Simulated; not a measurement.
Set up this calculation, as the native input.

- Task: single point
- Functional: HSE06 form with a typed share of exact exchange
- Potentials or basis: built-in PAW
- Cutoff: 420 eV (not typed: the program's choice for these potentials)
- k mesh: 4 × 4 × 4
- Occupations: fermi-dirac, width 0.05 eV
- Spin: no spin polarisation
- Screening (1/Å): 0.2
- Share of exact exchange: 0.05

TeAs:

```
CELL_PARAMETERS angstrom
0.00000 2.96767 2.96767
2.96767 0.00000 2.96767
2.96767 2.96767 0.00000
ATOMIC_POSITIONS crystal
Te 0.50000 0.50000 0.50000
As 0.00000 0.00000 0.00000
```

The cell comes from a database or a generator and needn't be the stable form of this composition.

These files were run (other wordings do the same):

input

```
crystal:
  lattice:
    - [0.0, 2.967667, 2.967667]
    - [2.967667, 0.0, 2.967667]
    - [2.967667, 2.967667, 0.0]
  atoms:
    - { symbol: Te, position: [0.5, 0.5, 0.5] }
    - { symbol: As, position: [0.0, 0.0, 0.0] }
hamiltonian:
  xc: { exchange: pbe, correlation: pbe, exx: { coeff: 0.05, omega: 0.2 } }
  pseudopotentials: { kind: paw }
kpoints:
  mp_grid: { grid: [4, 4, 4] }
scf:
  occupations: { method: fermi_dirac, width: 0.05 }
output:
  forces: true
  stress: true
  eigenvalues: true
```

Results of the run:

```
Pressure               : -0.6 GPa
Band gap on the k mesh : none (metal or under the smearing width)
```

Caveat: the k mesh is coarse (spacing up to 0.46 Å⁻¹), so the values aren't converged, least of all with exact exchange; the PAW data sets come from PBE, with cores solved anew for the run's functional, which leaves a small shift of forces and pressure; the thresholds are loose for stress.

It took 10 s on 1 × NVIDIA H100 80GB HBM3 with 2 threads of AMD EPYC 7R13 Processor (Zen 3), on a shared host, peak memory 1.5 GiB.
